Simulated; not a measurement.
# SnO: candidate structures, part 2 of 4

Aim: relax 2 candidate structures of SnO by the same steps and rank them by energy.

DFT r2SCAN, scalar-relativistic, plane waves, PAW.

### 3 Full relaxation (candidate A)

input.yaml

```yaml
crystal:
  lattice:
    - [3.81369522, 0.0, 0.0]
    - [0.0, 3.81369522, 0.0]
    - [0.0, 0.0, 4.8869133]
  atoms:
    - { symbol: Sn, position: [0.0, 0.5, 0.23537386] }
    - { symbol: Sn, position: [0.5, 0.0, 0.76462614] }
    - { symbol: O, position: [0.5, 0.5, 0.0] }
    - { symbol: O, position: [0.0, 0.0, 0.0] }
basis:
  ecutwfc: 500
kpoints:
  mp_grid: { grid: [10, 10, 8] }
hamiltonian:
  xc: r2scan
scf:
  occupations: { method: gaussian, width: 0.01 }
output:
  forces: true
  stress: true
  eigenvalues: true
relax:
  adjacent_minimum: "off"
  f_tol: 0.01
  max_steps: 80
  cell: { stress_tol: 0.05 }
```

On the command line:

```bash
> dft run input.yaml --threads 1 --pin off --max-ram 2560MiB --backend cpu --events-out ev --progress --plain --runs-dir out
```

The log of the run:

```text
Warning: RAYON_NUM_THREADS=1 ignored (pool sized by the plan → 1); use --threads N
Engine: dft, x86_64-unknown-linux-gnu
Pseudopotentials: kind: paw
Pseudopotential: Sn, paw, valence charge 14, recommended cutoff 500 eV (meta_gga), Sn.paw
Pseudopotential: O, paw, valence charge 6, recommended cutoff 500 eV (meta_gga), O.paw
Functional definition: r2SCAN
  parameter k0 = 0.174
  parameter k1 = 0.065
  parameter a1 = 4.9479
  exchange = r2scan_x(k0 = k0, k1 = k1, a1 = a1)
  correlation = r2scan_c
Crystal: 4 atoms, lattice volume = 71.077 Å³
Basis set: ecut = 500 eV, 1801 PW (Γ), exchange–correlation on 120×120×144 points (64 copies of the dense FFT grid, shifted against one another)
Bands: 24, of which v1, the nominal top of the filled ones, is band 20 counted from 1 (19 counted from 0)
Symmetry: 16 space group operations
Space group: P4/nmm (ITA 129), of the structure as read, at distance tolerance 4.1e-5 Å
k-points: 105 of 800
Non-local potential: Sn, projectors of the file, l = 0: 2, l = 1: 2, l = 2: 2, l = 3: 2
Non-local potential: O, projectors of the file, l = 0: 2, l = 1: 2, l = 2: 1
PAW form: soft (Blöchl's): semilocal exchange-correlation on the pseudo side does not see the compensation charge
PAW frozen core: Sn, regenerated for the run's functional (the file was generated under x = pbe(κ = 0.804, μ = 0.2195149727645171), c = pbe(β = 0.06672455060314922))
PAW frozen core: O, regenerated for the run's functional (the file was generated under x = pbe(κ = 0.804, μ = 0.2195149727645171), c = pbe(β = 0.06672455060314922))
PAW one-centre angular grid: Sn, 590 points (default); XC on 249 of its mesh's 2787 points in the sphere
PAW one-centre angular grid: O, 302 points (default); XC on 160 Gauss nodes
Initial density: superposition of atomic densities (neutral atoms: chi_scale 0, normalization atom), corrected by the library's trained network
Initial wavefunctions: pseudopotential atomic-orbital guess
Functional: x = r2scan, c = r2scan; τ floored in thin density (d = 2e-4 eV/Å³)
SCF iter   1: F=—  HF=-13214.612030 eV  |F-HF|=—  |Δ(HF+E_count)|=         —  Δρ=8.12e-3  dr2=4.16e-2  dr2_τ=1.13e-1  ethr=1.77e-3  ⟨swp⟩=6.2  Hψ=11839  notcnv=0
preconditioner: auto → Resta (q_TF=auto, 2.479 Å⁻¹)  ε∞=3.1  [insulator: Δε(μ)=0.264 eV  Ē_g=19.056 eV  σ=0.010 eV  W_gap=1.00  n_scr=18 (ndim 8)  ℏωp=27.9 eV  f_vac=0.023  D(μ)=0.00/eV (n_scr^D=0)  ε∞_Penn≈3.1]
SCF iter   2: F=—  HF=-13214.690082 eV  |F-HF|=—  |Δ(HF+E_count)|=   7.81e-2  Δρ=4.89e-3  dr2=9.88e-3  dr2_τ=8.22e-4  ethr=1.04e-4  ⟨swp⟩=2.5  Hψ=4921  notcnv=0
SCF iter   3: F=—  HF=-13214.690598 eV  |F-HF|=—  |Δ(HF+E_count)|=   5.16e-4  Δρ=1.09e-3  dr2=6.96e-4  dr2_τ=9.19e-5  ethr=2.47e-5  ⟨swp⟩=3.0  Hψ=4909  notcnv=0
SCF iter   4: F=—  HF=-13214.690730 eV  |F-HF|=—  |Δ(HF+E_count)|=   1.32e-4  Δρ=2.75e-4  dr2=5.10e-5  dr2_τ=3.96e-6  ethr=1.74e-6  ⟨swp⟩=2.0  Hψ=3893  notcnv=0
SCF iter   5: F=—  HF=-13214.690740 eV  |F-HF|=—  |Δ(HF+E_count)|=   1.07e-5  Δρ=1.27e-4  dr2=1.19e-5  dr2_τ=7.53e-7  ethr=1.27e-7  ⟨swp⟩=2.0  Hψ=3420  notcnv=0
SCF iter   6: F=—  HF=-13214.690740 eV  |F-HF|=—  |Δ(HF+E_count)|=   5.55e-8  Δρ=2.77e-5  dr2=5.78e-7  dr2_τ=2.10e-8  ethr=2.98e-8  ⟨swp⟩=2.0  Hψ=3399  notcnv=0
SCF iter   7: F=-13214.690741 eV  HF=-13214.690741 eV  |F-HF|=2.03e-8  |Δ(HF+E_count)|=   1.38e-7  Δρ=6.97e-6  dr2=3.37e-8  dr2_τ=1.21e-9  ethr=2.50e-10  ⟨swp⟩=6.5  Hψ=11772  notcnv=0
SCF 1 converged in 7 iterations: F = -13214.690741 eV  dr2 = 3.37e-8
relax step   1: F+E_penalty+E_count = -13214.69074057 eV  Δ(F+E_penalty+E_count) = +0.000e0 eV  max|allowed force component| = 1.307e-1 eV/Å  Δτ_max = 0.0000 Å  P = -0.455 GPa  Ω = 71.077 Å³  (7 SCF iters, dr2 threshold 1.00e-7 eV, accepted)
Crystal: 4 atoms, lattice volume = 71.835 Å³
Basis set: ecut = 500 eV, 1817 PW (Γ), exchange–correlation on 120×120×144 points (64 copies of the dense FFT grid, shifted against one another)
Initial density: handed on by an earlier stage of this run
Initial wavefunctions: those handed on with the density
iter 1 solved again at ethr=6.92e-6 eV; its pass at ethr=3.10e-3 eV (dr2=2.77e-3 eV) is discarded
SCF iter   1: F=—  HF=-13214.673739 eV  |F-HF|=—  |Δ(HF+E_count)|=         —  Δρ=2.42e-3  dr2=2.76e-3  dr2_τ=1.45e-2  ethr=6.92e-6  ⟨swp⟩=2.1  Hψ=15901  notcnv=0
preconditioner: auto → Resta (q_TF=auto, 2.475 Å⁻¹)  ε∞=3.1  [insulator: Δε(μ)=0.475 eV  Ē_g=19.073 eV  σ=0.010 eV  W_gap=1.00  n_scr=18 (ndim 8)  ℏωp=27.7 eV  f_vac=0.023  D(μ)=0.00/eV (n_scr^D=0)  ε∞_Penn≈3.1]
SCF iter   2: F=—  HF=-13214.690156 eV  |F-HF|=—  |Δ(HF+E_count)|=   1.64e-2  Δρ=1.12e-3  dr2=5.77e-4  dr2_τ=2.98e-5  ethr=6.90e-6  ⟨swp⟩=3.0  Hψ=5473  notcnv=0
SCF iter   3: F=—  HF=-13214.690183 eV  |F-HF|=—  |Δ(HF+E_count)|=   2.61e-5  Δρ=5.21e-4  dr2=1.28e-4  dr2_τ=7.93e-6  ethr=1.44e-6  ⟨swp⟩=2.6  Hψ=3685  notcnv=0
SCF iter   4: F=—  HF=-13214.690221 eV  |F-HF|=—  |Δ(HF+E_count)|=   3.79e-5  Δρ=2.41e-4  dr2=3.07e-5  dr2_τ=5.33e-6  ethr=3.21e-7  ⟨swp⟩=2.0  Hψ=3822  notcnv=0
SCF iter   5: F=—  HF=-13214.690214 eV  |F-HF|=—  |Δ(HF+E_count)|=   6.13e-6  Δρ=4.13e-5  dr2=1.45e-6  dr2_τ=5.04e-8  ethr=7.67e-8  ⟨swp⟩=2.0  Hψ=3532  notcnv=0
SCF iter   6: F=-13214.690215 eV  HF=-13214.690215 eV  |F-HF|=1.64e-8  |Δ(HF+E_count)|=   5.54e-7  Δρ=1.00e-5  dr2=6.26e-8  dr2_τ=5.99e-9  ethr=1.00e-9  ⟨swp⟩=6.1  Hψ=10610  notcnv=0
SCF 2 converged in 6 iterations: F = -13214.690215 eV  dr2 = 6.26e-8
relax step   2: F+E_penalty+E_count = -13214.69021501 eV  Δ(F+E_penalty+E_count) = +5.256e-4 eV  max|allowed force component| = 1.621e-1 eV/Å  Δτ_max = 0.0242 Å  P = +0.203 GPa  Ω = 71.835 Å³  energy of the carried Pulay correction = -2.065e-4 eV  (6 SCF iters, dr2 threshold 4.00e-7 eV, rejected (line search))
Crystal: 4 atoms, lattice volume = 71.300 Å³
iter 1 solved again at ethr=2.46e-6 eV; its pass at ethr=3.10e-3 eV (dr2=9.84e-4 eV) is discarded
SCF iter   1: F=—  HF=-13214.687172 eV  |F-HF|=—  |Δ(HF+E_count)|=         —  Δρ=1.47e-3  dr2=9.50e-4  dr2_τ=5.27e-3  ethr=2.46e-6  ⟨swp⟩=2.1  Hψ=14610  notcnv=0
preconditioner: auto → Resta (q_TF=auto, 2.478 Å⁻¹)  ε∞=3.1  [insulator: Δε(μ)=0.326 eV  Ē_g=19.046 eV  σ=0.010 eV  W_gap=1.00  n_scr=18 (ndim 8)  ℏωp=27.8 eV  f_vac=0.022  D(μ)=0.00/eV (n_scr^D=0)  ε∞_Penn≈3.1]
SCF iter   2: F=—  HF=-13214.691947 eV  |F-HF|=—  |Δ(HF+E_count)|=   4.77e-3  Δρ=6.98e-4  dr2=2.01e-4  dr2_τ=1.03e-5  ethr=2.38e-6  ⟨swp⟩=3.0  Hψ=5435  notcnv=0
SCF iter   3: F=—  HF=-13214.691959 eV  |F-HF|=—  |Δ(HF+E_count)|=   1.26e-5  Δρ=2.56e-4  dr2=2.98e-5  dr2_τ=2.43e-6  ethr=5.02e-7  ⟨swp⟩=2.6  Hψ=4217  notcnv=0
SCF iter   4: F=—  HF=-13214.691968 eV  |F-HF|=—  |Δ(HF+E_count)|=   8.31e-6  Δρ=1.10e-4  dr2=6.71e-6  dr2_τ=1.16e-6  ethr=7.44e-8  ⟨swp⟩=2.0  Hψ=3570  notcnv=0
SCF iter   5: F=—  HF=-13214.691968 eV  |F-HF|=—  |Δ(HF+E_count)|=   6.46e-7  Δρ=2.28e-5  dr2=4.15e-7  dr2_τ=1.94e-8  ethr=1.68e-8  ⟨swp⟩=2.0  Hψ=3532  notcnv=0
SCF iter   6: F=—  HF=-13214.691968 eV  |F-HF|=—  |Δ(HF+E_count)|=   3.59e-7  Δρ=6.78e-6  dr2=2.53e-8  dr2_τ=1.47e-9  ethr=1.04e-9  ⟨swp⟩=3.0  Hψ=4620  notcnv=0
SCF iter   7: F=—  HF=-13214.691968 eV  |F-HF|=—  |Δ(HF+E_count)|=   2.03e-8  Δρ=1.67e-6  dr2=1.44e-9  dr2_τ=8.52e-11  ethr=6.32e-11  ⟨swp⟩=2.1  Hψ=4322  notcnv=0
SCF iter   8: F=—  HF=-13214.691968 eV  |F-HF|=—  |Δ(HF+E_count)|=   1.74e-9  Δρ=3.18e-7  dr2=7.71e-11  dr2_τ=1.61e-12  ethr=3.61e-12  ⟨swp⟩=3.0  Hψ=5089  notcnv=0
SCF iter   9: F=-13214.691968 eV  HF=-13214.691968 eV  |F-HF|=5.46e-12  |Δ(HF+E_count)|=  9.64e-11  Δρ=5.09e-8  dr2=1.69e-12  dr2_τ=6.10e-14  ethr=1.00e-12  ⟨swp⟩=5.1  Hψ=8784  notcnv=0
the search or the solves at the SCF's close seem to have found levels that the self-consistency loop had missed (the run counts 1). By its estimate they hold under 1e-12 electrons; where the run keeps them, the occupations were computed again with them
SCF 3 converged in 9 iterations: F = -13214.691968 eV  dr2 = 1.69e-12
relax step   3: F+E_penalty+E_count = -13214.69196802 eV  Δ(F+E_penalty+E_count) = -1.227e-3 eV  max|allowed force component| = 7.792e-3 eV/Å  Δτ_max = 0.0097 Å  P = -0.063 GPa  Ω = 71.300 Å³  energy of the carried Pulay correction = -6.110e-5 eV  (9 SCF iters, accepted)
Crystal: 4 atoms, lattice volume = 71.463 Å³
iter 1 solved again at ethr=1.75e-7 eV; its pass at ethr=3.10e-3 eV (dr2=6.99e-5 eV) is discarded
SCF iter   1: F=—  HF=-13214.691616 eV  |F-HF|=—  |Δ(HF+E_count)|=         —  Δρ=3.48e-4  dr2=6.74e-5  dr2_τ=4.67e-4  ethr=1.75e-7  ⟨swp⟩=3.0  Hψ=15243  notcnv=0
preconditioner: auto → Resta (q_TF=auto, 2.477 Å⁻¹)  ε∞=3.1  [insulator: Δε(μ)=0.362 eV  Ē_g=19.056 eV  σ=0.010 eV  W_gap=1.00  n_scr=18 (ndim 8)  ℏωp=27.8 eV  f_vac=0.023  D(μ)=0.00/eV (n_scr^D=0)  ε∞_Penn≈3.1]
SCF iter   2: F=—  HF=-13214.692119 eV  |F-HF|=—  |Δ(HF+E_count)|=   5.02e-4  Δρ=1.86e-4  dr2=1.84e-5  dr2_τ=9.43e-7  ethr=1.68e-7  ⟨swp⟩=2.4  Hψ=5103  notcnv=0
SCF iter   3: F=—  HF=-13214.692121 eV  |F-HF|=—  |Δ(HF+E_count)|=   2.16e-6  Δρ=9.68e-5  dr2=5.03e-6  dr2_τ=3.48e-7  ethr=4.60e-8  ⟨swp⟩=2.3  Hψ=3321  notcnv=0
SCF iter   4: F=—  HF=-13214.692123 eV  |F-HF|=—  |Δ(HF+E_count)|=   1.83e-6  Δρ=3.47e-5  dr2=5.86e-7  dr2_τ=1.20e-7  ethr=1.26e-8  ⟨swp⟩=2.0  Hψ=3561  notcnv=0
SCF iter   5: F=-13214.692123 eV  HF=-13214.692123 eV  |F-HF|=1.75e-8  |Δ(HF+E_count)|=   3.59e-8  Δρ=8.44e-6  dr2=4.51e-8  dr2_τ=1.37e-9  ethr=1.36e-10  ⟨swp⟩=4.0  Hψ=11343  notcnv=0
SCF 4 converged in 5 iterations: F = -13214.692123 eV  dr2 = 4.51e-8
relax step   4: F+E_penalty+E_count = -13214.69212255 eV  Δ(F+E_penalty+E_count) = -1.545e-4 eV  max|allowed force component| = 1.190e-2 eV/Å  Δτ_max = 0.0037 Å  P = +0.022 GPa  Ω = 71.463 Å³  energy of the carried Pulay correction = -1.055e-4 eV  (5 SCF iters, dr2 threshold 5.45e-8 eV, accepted)
Crystal: 4 atoms, lattice volume = 71.572 Å³
iter 1 solved again at ethr=5.18e-8 eV; its pass at ethr=3.10e-3 eV (dr2=2.07e-5 eV) is discarded
SCF iter   1: F=—  HF=-13214.692016 eV  |F-HF|=—  |Δ(HF+E_count)|=         —  Δρ=1.59e-4  dr2=1.91e-5  dr2_τ=1.17e-4  ethr=5.18e-8  ⟨swp⟩=3.0  Hψ=15160  notcnv=0
preconditioner: auto → Resta (q_TF=auto, 2.476 Å⁻¹)  ε∞=3.1  [insulator: Δε(μ)=0.365 eV  Ē_g=19.052 eV  σ=0.010 eV  W_gap=1.00  n_scr=18 (ndim 8)  ℏωp=27.8 eV  f_vac=0.023  D(μ)=0.00/eV (n_scr^D=0)  ε∞_Penn≈3.1]
SCF iter   2: F=—  HF=-13214.692148 eV  |F-HF|=—  |Δ(HF+E_count)|=   1.32e-4  Δρ=1.06e-4  dr2=6.53e-6  dr2_τ=3.86e-7  ethr=4.78e-8  ⟨swp⟩=2.4  Hψ=4964  notcnv=0
SCF iter   3: F=—  HF=-13214.692149 eV  |F-HF|=—  |Δ(HF+E_count)|=   1.09e-6  Δρ=5.46e-5  dr2=1.96e-6  dr2_τ=1.09e-7  ethr=1.63e-8  ⟨swp⟩=2.0  Hψ=3265  notcnv=0
SCF iter   4: F=—  HF=-13214.692150 eV  |F-HF|=—  |Δ(HF+E_count)|=   7.94e-7  Δρ=1.21e-5  dr2=6.91e-8  dr2_τ=9.91e-9  ethr=4.89e-9  ⟨swp⟩=2.0  Hψ=3360  notcnv=0
SCF iter   5: F=-13214.692150 eV  HF=-13214.692150 eV  |F-HF|=4.34e-9  |Δ(HF+E_count)|=   4.59e-8  Δρ=5.53e-6  dr2=1.35e-8  dr2_τ=6.88e-10  ethr=8.27e-11  ⟨swp⟩=5.5  Hψ=9822  notcnv=0
SCF 5 converged in 5 iterations: F = -13214.692150 eV  dr2 = 1.35e-8
relax step   5: F+E_penalty+E_count = -13214.69214991 eV  Δ(F+E_penalty+E_count) = -2.735e-5 eV  max|allowed force component| = 2.871e-4 eV/Å  Δτ_max = 0.0012 Å  P = +0.003 GPa  Ω = 71.572 Å³  energy of the carried Pulay correction = -1.351e-4 eV  (5 SCF iters, dr2 threshold 3.31e-8 eV, accepted)
Initial wavefunctions: pseudopotential atomic-orbital guess (no wavefunctions were taken with the density)
iter 1 solved again at ethr=1.15e-7 eV; its pass at ethr=3.10e-3 eV (dr2=4.58e-5 eV) is discarded
SCF iter   1: F=—  HF=-13214.692222 eV  |F-HF|=—  |Δ(HF+E_count)|=         —  Δρ=7.90e-5  dr2=1.12e-7  dr2_τ=1.12e-7  ethr=1.15e-7  ⟨swp⟩=3.2  Hψ=18413  notcnv=0
preconditioner: auto → Resta (q_TF=auto, 2.476 Å⁻¹)  ε∞=3.1  [insulator: Δε(μ)=0.363 eV  Ē_g=19.051 eV  σ=0.010 eV  W_gap=1.00  n_scr=18 (ndim 8)  ℏωp=27.8 eV  f_vac=0.023  D(μ)=0.00/eV (n_scr^D=0)  ε∞_Penn≈3.1]
SCF iter   2: F=—  HF=-13214.692257 eV  |F-HF|=—  |Δ(HF+E_count)|=   3.49e-5  Δρ=3.99e-5  dr2=3.30e-8  dr2_τ=4.58e-7  ethr=2.79e-10  ⟨swp⟩=2.4  Hψ=4695  notcnv=0
SCF iter   3: F=—  HF=-13214.692270 eV  |F-HF|=—  |Δ(HF+E_count)|=   1.32e-5  Δρ=4.58e-6  dr2=1.19e-8  dr2_τ=1.80e-9  ethr=8.24e-11  ⟨swp⟩=2.2  Hψ=4674  notcnv=0
SCF iter   4: F=—  HF=-13214.692270 eV  |F-HF|=—  |Δ(HF+E_count)|=   5.17e-9  Δρ=1.15e-6  dr2=7.69e-10  dr2_τ=4.45e-11  ethr=2.99e-11  ⟨swp⟩=2.0  Hψ=3228  notcnv=0
SCF iter   5: F=—  HF=-13214.692270 eV  |F-HF|=—  |Δ(HF+E_count)|=  6.57e-10  Δρ=5.83e-7  dr2=2.74e-10  dr2_τ=1.99e-11  ethr=1.92e-12  ⟨swp⟩=2.1  Hψ=3690  notcnv=0
SCF iter   6: F=-13214.692270 eV  HF=-13214.692270 eV  |F-HF|=1.82e-11  |Δ(HF+E_count)|=  5.46e-12  Δρ=2.14e-7  dr2=3.67e-11  dr2_τ=1.32e-12  ethr=1.00e-12  ⟨swp⟩=4.0  Hψ=9411  notcnv=0
SCF 6 converged in 6 iterations: F = -13214.692270 eV  dr2 = 3.67e-11
relax step   6: F+E_penalty+E_count = -13214.69227000 eV  Δ(F+E_penalty+E_count) = -1.201e-4 eV  max|allowed force component| = 2.961e-4 eV/Å  Δτ_max = 0.0000 Å  P = +0.003 GPa  Ω = 71.572 Å³  stress off target by 9.65e-3 GPa  SCF on the basis re-selected at this cell (its energy is not comparable with the rows above)  (6 SCF iters)
basis re-selected at this cell: Δ(F+E_penalty+E_count) = -1.201e-4 eV, ΔP = -0.000 GPa vs the last step (what re-selecting the basis moved, of the pressure what is left beyond the Pulay correction that the steps carried, after the strain that the cell walked since its last selection, with what the two solves' SCF thresholds leave and, on support functions, any second-order correction that the steps lacked; it is no measure of the basis error at this ecutwfc). This SCF's stress stands 9.65e-3 GPa from its target on what of the cell is left free (relax.cell.stress_tol is 5.00e-2 GPa) and its largest allowed force component is 2.96e-4 eV/Å (relax.f_tol is 1.00e-2 eV/Å): within both
SCF converged after 6 iterations
Free energy (F): -13214.692270 eV
Harris-Foulkes:  -13214.692270 eV  (|F-HF|=1.82e-11)
Internal energy: -13214.692270 eV  (E = F + TS)
E sigma→0 (E₀):  -13214.692270 eV
Fermi energy:    9.835269 eV
--- Per-component energies (eV) ---
  E_band       = -224.504001
  E_kinetic    = 726.012516
  E_local      = -2766.840510  (includes V_loc(G=0)·N_el)
  E_nonlocal   = 29.981115
  E_hartree    = 1490.921248
  E_xc         = -896.589581
  E_vxc        = -420.012054  (∫ρ·V_xc dr)
  E_paw        = -8638.953263  (= ΣΔE_a)
  E_vpaw       = -801.871045  (= ΣTr[D̂ρ^β])
  E_aug_tail   = 0.001984  (compensation charges beyond the density's cutoff)
  E_vtau       = 26.381746  (kinetic-family band-sum trace: ∫τ·v_τ [+ j·A + Jᵃ·Aᵃ] dr)
  E_ewald      = -3160.632538
  E_core_change = 1.406758  (= ΣΔE_core)
  E_smearing   = -0.000000  (= −TS)
  E_closure    = -0.000000  (closes the sum)
  Σ components = -13214.692270   (vs F -13214.692270, Δ=0.00e0)
--- Forces (eV/Å), atoms counted from 1 ---
  atom   1  Sn     0.00000000     0.00000000    -0.00029606
  atom   2  Sn     0.00000000     0.00000000     0.00029606
  atom   3  O      0.00000000     0.00000000     0.00000000
  atom   4  O      0.00000000     0.00000000     0.00000000
  max |Σ_I F_I| component: 0.00e0 eV/Å
--- Stress (GPa, compression-positive) ---
       -0.000224       0.000000       0.000000
        0.000000      -0.000224       0.000000
        0.000000       0.000000       0.009646
  P = ⅓ Tr σ = 0.0031 GPa (0.031 kbar)
--- Band table (eV; the first three rows and the last of 105) ---
  k-point 0: bands = ["-13.3179", "-12.7714", "-12.7553", "-12.7553", "-12.7262", "-12.6953", "-12.6752", "-12.6744", "-12.6315", "-12.6315", "-11.8655", "-9.1791", "1.6462", "2.8159", "2.9826", "2.9826", "5.7991", "6.1033", "6.1033", "9.6540", "12.0292", "14.0671", "14.6720", "14.6720"]
  k-point 1: bands = ["-13.3160", "-12.7734", "-12.7520", "-12.7520", "-12.7247", "-12.6957", "-12.6759", "-12.6753", "-12.6352", "-12.6352", "-11.8609", "-9.1792", "1.2424", "2.9959", "2.9959", "3.3836", "5.7913", "6.1014", "6.1014", "9.4797", "11.8455", "14.1590", "14.1590", "14.1711"]
  k-point 2: bands = ["-13.3115", "-12.7781", "-12.7430", "-12.7430", "-12.7207", "-12.6964", "-12.6800", "-12.6758", "-12.6451", "-12.6451", "-11.8497", "-9.1792", "0.7070", "3.0285", "3.0285", "4.4032", "5.7726", "6.0967", "6.0967", "8.8998", "11.6433", "13.5226", "13.5226", "14.0740"]
  k-point 104: bands = ["-13.2213", "-13.2213", "-12.7374", "-12.7374", "-12.7054", "-12.7054", "-12.6595", "-12.6595", "-12.6232", "-12.6232", "-10.0655", "-10.0655", "0.3317", "0.3317", "3.7488", "3.7488", "6.7768", "6.7768", "6.8652", "6.8652", "12.2173", "12.2173", "13.8670", "13.8670"]
--- Relaxed structure (5 steps of the walk, 4 accepted, 1 SCFs on fresh bases) ---
  F+E_penalty+E_count = -13214.69227000 eV   max|allowed force component| = 2.961e-4 eV/Å   (the final SCF, on the basis selected at the relaxed cell)
  cell:  # Å, volume = 71.5723 Å³
    - [3.8078455731253955, 9.973941007607808e-35, 0.0]
    - [9.973941007607808e-35, 3.8078455731253955, 0.0]
    - [0.0, 0.0, 4.9361285515056625]
  atoms:
    - { symbol: Sn, position: [-9.863352223073526e-38, 0.5, 0.23239217789966574] }
    - { symbol: Sn, position: [0.5, 1.2329190278847587e-38, 0.7676078221003341] }
    - { symbol: O, position: [0.5, 0.5, -2.218582786163823e-20] }
    - { symbol: O, position: [9.863352223073873e-38, -1.232919027884234e-38, -2.218582786163823e-20] }
```

Wall time 2.7 min (1 thread of Intel Xeon Platinum 8259CL at 2.50GHz (Skylake/Cascade Lake), shared host); peak memory 0.68 GiB.

The steps of the relaxation:

| step | energy from step 1 (eV/cell) | largest force component (eV/Å) | pressure (GPa) | volume (Å³) |
| --- | --- | --- | --- | --- |
| 1 | 0.0000 | 0.1307 | -0.46 | 71.08 |
| 2 | 0.0005 | 0.1621 | 0.20 | 71.84 |
| 3 | -0.0012 | 0.0078 | -0.06 | 71.30 |
| 4 | -0.0014 | 0.0119 | 0.02 | 71.46 |
| 5 | -0.0014 | 0.0003 | 0.00 | 71.57 |
| 6 | -0.0015 | 0.0003 | 0.00 | 71.57 |

Step 1 is the start. Step 6 repeats the geometry before it on a plane-wave basis chosen anew for that cell, so its energy need not be comparable with the rows above. Step 2 was tried and not accepted.

|  | before | after | change |
| --- | --- | --- | --- |
| a (Å) | 3.814 | 3.808 | -0.2 % |
| b (Å) | 3.814 | 3.808 | -0.2 % |
| c (Å) | 4.887 | 4.936 | +1.0 % |
| volume (Å³/atom) | 17.77 | 17.89 | +0.7 % |
| shortest distance (Å) | 2.227 | 2.223 | -0.2 % |
| space group (0.01 Å) | P4/nmm | P4/nmm | same |

The run keeps the 16 symmetry operations of the start, so it could not have lowered the symmetry.

(Part 2 of 4 ends here.)
